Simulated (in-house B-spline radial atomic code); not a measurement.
**Lr³³⁺: ionisation energy by several methods**

Aim: the ionisation energy of Lr³³⁺ by several methods, each as the difference of two self-consistent energies (Lr³³⁺ and the next ion, [Xe] 4f14 5d1).

The numbers are computed with in-house B-spline radial atomic code version 1 (scalar-relativistic (X2C), several functionals, spin-polarised; spherical all-electron atom at the radial basis limit), except any that are marked as measured or tabulated.

## (1) Starting point

```
element       : lawrencium (Z = 103)
charge        : +33
electrons     : 70
configuration : [Xe] 4f14 5d2
nucleus       : Fermi, rms radius 5.947 fm
```

Outer shells as boxes (Hund's rule):

[Xe] 4f14 5d2
```
[Xe] core
4f [↑↓][↑↓][↑↓][↑↓][↑↓][↑↓][↑↓]
5d [↑ ][↑ ][  ][  ][  ]
```

Where spins are not typed, each open shell is filled with up spins first.

## (2) LDA (VWN5)

The run's settings:

```ini
Z = 103
electrons = 70.0
configuration = [Xe] 4f14 5d2
hamiltonian = x2c
method = lda,vwn
spin_polarised = True
nucleus = fermi
rms_radius = 5.946506266393366
mass_number = 266
atomic_mass = 266.119874
speed_of_light = 137.035999084
```

Main fields of the result record, rounded:

```text
{
  "status": "converged",
  "scf [iteration, energy, orbital gradient]": [
    [1, -36808.9642275, 7.4],
    [2, -37001.0879104, 3.26],
    [3, -37045.1728991, 1.01],
    [4, -37049.2217464, 0.293],
    [5, -37049.4830902, 0.124],
    [6, -37049.5596716, 0.00565],
    [7, -37049.5597164, 4.88e-05],
    [8, -37049.5597164, 3.15e-06],
    [9, -37049.5597164, 3.51e-08]
  ],
  "energy [hartree]": {"total": -37049.5597164, "kinetic": 48956.8329429, "nuclear": -96333.0113272, "coulomb": 10867.8581076, "xc": -541.239439731},
  "orbitals [hartree, bohr; first row names the columns]": [
    ["name", "occ", "eps", "<r>", "<r^2>", "<1/r>", "r_max"],
    ["1s up", 1.0, -5652.4832, 0.010424, 0.00016127, 183.88, 0.0053664],
    ["1s down", 1.0, -5652.4822, 0.010424, 0.00016126, 183.88, 0.0053664],
    ["2s up", 1.0, -1135.6783, 0.046772, 0.002672, 44.978, 0.03993],
    ["2s down", 1.0, -1135.6486, 0.046772, 0.002672, 44.979, 0.03993],
    ["2p up", 3.0, -918.96489, 0.045283, 0.0025388, 29.016, 0.034583],
    ["2p down", 3.0, -918.93805, 0.045282, 0.0025387, 29.016, 0.034583],
    ["3s up", 1.0, -324.18137, 0.12326, 0.017571, 15.48, 0.11496],
    ["3s down", 1.0, -324.16465, 0.12326, 0.01757, 15.48, 0.11496],
    ["3p up", 3.0, -265.22554, 0.12943, 0.019577, 11.336, 0.11967],
    ["3p down", 3.0, -265.20818, 0.12943, 0.019576, 11.336, 0.11967],
    ["3d up", 5.0, -218.35714, 0.11981, 0.01677, 9.9934, 0.098891],
    ["3d down", 5.0, -218.33306, 0.11981, 0.01677, 9.9932, 0.098896],
    ["4s up", 1.0, -113.8213, 0.26419, 0.078991, 6.5006, 0.25422],
    ["4s down", 1.0, -113.79277, 0.26419, 0.078983, 6.5003, 0.25423],
    ["4p up", 3.0, -94.350954, 0.28727, 0.093854, 5.0861, 0.2752],
    ["4p down", 3.0, -94.321952, 0.28723, 0.093818, 5.0864, 0.27521],
    ["4d up", 5.0, -76.627424, 0.2972, 0.10148, 4.4828, 0.27853],
    ["4d down", 5.0, -76.59353, 0.2971, 0.1014, 4.4838, 0.27854],
    ["5s up", 1.0, -51.945503, 0.50889, 0.28897, 3.0858, 0.50216],
    ["5s down", 1.0, -51.82502, 0.50836, 0.28842, 3.0915, 0.50167],
    ["5p up", 3.0, -44.877531, 0.55803, 0.34825, 2.5495, 0.55205],
    ["5p down", 3.0, -44.74121, 0.55761, 0.34781, 2.5527, 0.55152],
    ["4f up", 7.0, -59.920382, 0.28323, 0.092433, 4.1346, 0.23517],
    ["4f down", 7.0, -59.886944, 0.28308, 0.09231, 4.1361, 0.23516],
    ["5d up", 2.0, -37.886869, 0.60272, 0.40861, 2.2565, 0.59494]
  ],
  "sum_r [bohr^k]": {"-1": 1002.961, "1": 17.36443, "2": 6.852545},
  "ionisation_energy [hartree]": 38.570292
}
```

Run time: 0.26 s. Hardware: 1 thread, shared host.

The run also solves the next ion with the same method; the record keeps the difference, ionisation_energy.

## (3) BP86, a GGA

Settings: those of step 2 with these lines changed.

```diff
@@ -4,3 +4,3 @@
 hamiltonian = x2c
-method = lda,vwn
+method = b88,p86
 spin_polarised = True
```

Results of the run:

```text
{
  "status": "converged",
  "iterations": 9,
  "energy [hartree]": {"total": -37074.89016, "kinetic": 49026.4350268, "nuclear": -96404.7968151, "coulomb": 10870.3040427, "xc": -566.832414362},
  "orbitals [hartree, bohr; first row names the columns]": [
    ["name", "occ", "eps", "<r>"],
    ["1s up", 1.0, -5658.221, 0.010413],
    ["1s down", 1.0, -5658.2208, 0.010413],
    ["2s up", 1.0, -1136.7401, 0.046732],
    ["2s down", 1.0, -1136.7099, 0.046732],
    ["2p up", 3.0, -919.22431, 0.045269],
    ["2p down", 3.0, -919.19752, 0.045268],
    ["3s up", 1.0, -324.47425, 0.12316],
    ["3s down", 1.0, -324.46104, 0.12316],
    ["3p up", 3.0, -265.29732, 0.12938],
    ["3p down", 3.0, -265.28319, 0.12938],
    ["3d up", 5.0, -218.35936, 0.11979],
    ["3d down", 5.0, -218.33631, 0.11979],
    ["4s up", 1.0, -113.94063, 0.26402],
    ["4s down", 1.0, -113.91331, 0.26402],
    ["4p up", 3.0, -94.407031, 0.2871],
    ["4p down", 3.0, -94.381354, 0.28707],
    ["4d up", 5.0, -76.64428, 0.29709],
    ["4d down", 5.0, -76.613395, 0.297],
    ["5s up", 1.0, -51.953105, 0.50893],
    ["5s down", 1.0, -51.822684, 0.50828],
    ["5p up", 3.0, -44.880787, 0.55796],
    ["5p down", 3.0, -44.730286, 0.5575],
    ["4f up", 7.0, -59.912635, 0.28323],
    ["4f down", 7.0, -59.881494, 0.28308],
    ["5d up", 2.0, -37.879458, 0.60249]
  ],
  "sum_r [bohr^k]": {"-1": 1003.859, "1": 17.36007, "2": 6.848137},
  "ionisation_energy [hartree]": 38.559426
}
```

Wall time 0.28 s (1 thread, shared host).

## (4) revTPSS, a meta-GGA

Settings: those of step 3 with these lines changed.

```diff
@@ -4,3 +4,3 @@
 hamiltonian = x2c
-method = b88,p86
+method = revtpss,revtpss
 spin_polarised = True
```

Results of the run:

```text
{
  "status": "converged",
  "iterations": 9,
  "energy [hartree]": {"total": -37066.5414148, "kinetic": 49005.0353231, "nuclear": -96381.8405783, "coulomb": 10868.6556744, "xc": -558.391834051},
  "orbitals [hartree, bohr; first row names the columns]": [
    ["name", "occ", "eps", "<r>"],
    ["1s up", 1.0, -5660.098, 0.010411],
    ["1s down", 1.0, -5660.0982, 0.010411],
    ["2s up", 1.0, -1136.9591, 0.046729],
    ["2s down", 1.0, -1136.9324, 0.046729],
    ["2p up", 3.0, -919.18317, 0.045274],
    ["2p down", 3.0, -919.158, 0.045274],
    ["3s up", 1.0, -324.55935, 0.12315],
    ["3s down", 1.0, -324.54769, 0.12315],
    ["3p up", 3.0, -265.30626, 0.12939],
    ["3p down", 3.0, -265.29263, 0.12939],
    ["3d up", 5.0, -218.34343, 0.11981],
    ["3d down", 5.0, -218.31905, 0.11981],
    ["4s up", 1.0, -114.00359, 0.26405],
    ["4s down", 1.0, -113.98029, 0.26409],
    ["4p up", 3.0, -94.445642, 0.28712],
    ["4p down", 3.0, -94.426131, 0.28712],
    ["4d up", 5.0, -76.655536, 0.29712],
    ["4d down", 5.0, -76.628564, 0.29705],
    ["5s up", 1.0, -51.97794, 0.50943],
    ["5s down", 1.0, -51.836604, 0.50858],
    ["5p up", 3.0, -44.904124, 0.55818],
    ["5p down", 3.0, -44.73418, 0.55762],
    ["4f up", 7.0, -59.904034, 0.28326],
    ["4f down", 7.0, -59.872435, 0.2831],
    ["5d up", 2.0, -37.880042, 0.60246]
  ],
  "sum_r [bohr^k]": {"-1": 1003.581, "1": 17.36318, "2": 6.851016},
  "ionisation_energy [hartree]": 38.5564543
}
```

Run time: 0.49 s. Hardware: 1 thread, shared host.

Meta-GGA runs start from a PBE run whose iterations are not counted.

## (5) Results

| method | rung | total energy (hartree) | ΔSCF (eV) | −ε highest (eV) | ΔSCF less tabulated (eV) |
| --- | --- | --- | --- | --- | --- |
| LDA (VWN5) | LDA | -37049.5597 | 1049.55 | 1030.95 (5d up) | -11.45 |
| BP86 | GGA | -37074.8902 | 1049.26 | 1030.75 (5d up) | -11.74 |
| revTPSS | meta-GGA | -37066.5414 | 1049.17 | 1030.77 (5d up) | -11.83 |

What this shows: Tables give 1061 ± 5 eV (tabulated theoretical; NIST Atomic Spectra Database) for the ionisation energy. LDA (VWN5) misses by -11.45 eV, the least, and revTPSS by -11.83 eV (1.1 %), the most. Mean absolute error by rung (exchange-only levels left out): LDA 11.45 eV, GGA 11.74 eV, meta-GGA 11.83 eV. All methods miss on the same side by much the same amount, which points to something that they share. Relativistic terms that these runs lack can be as large as the gaps between close methods, so the nearest may be so by luck. Spin-orbit coupling is left out. Open shells are averaged (over orientations, and over spins where the run is restricted), while tables refer to the lowest levels.

Members of this set that are not shown: 4 used exact exchange with fractional occupations of an open shell, which is unsound here.

Cost against accuracy (CPU time on one thread of a shared host; * marks runs that also wrote radial tables):

| method | CPU time | miss (eV) |
| --- | --- | --- |
| LDA (VWN5) | 0.26 s | -11.45 |
| BP86 | 0.28 s | -11.74 |
| revTPSS | 0.49 s | -11.83 |
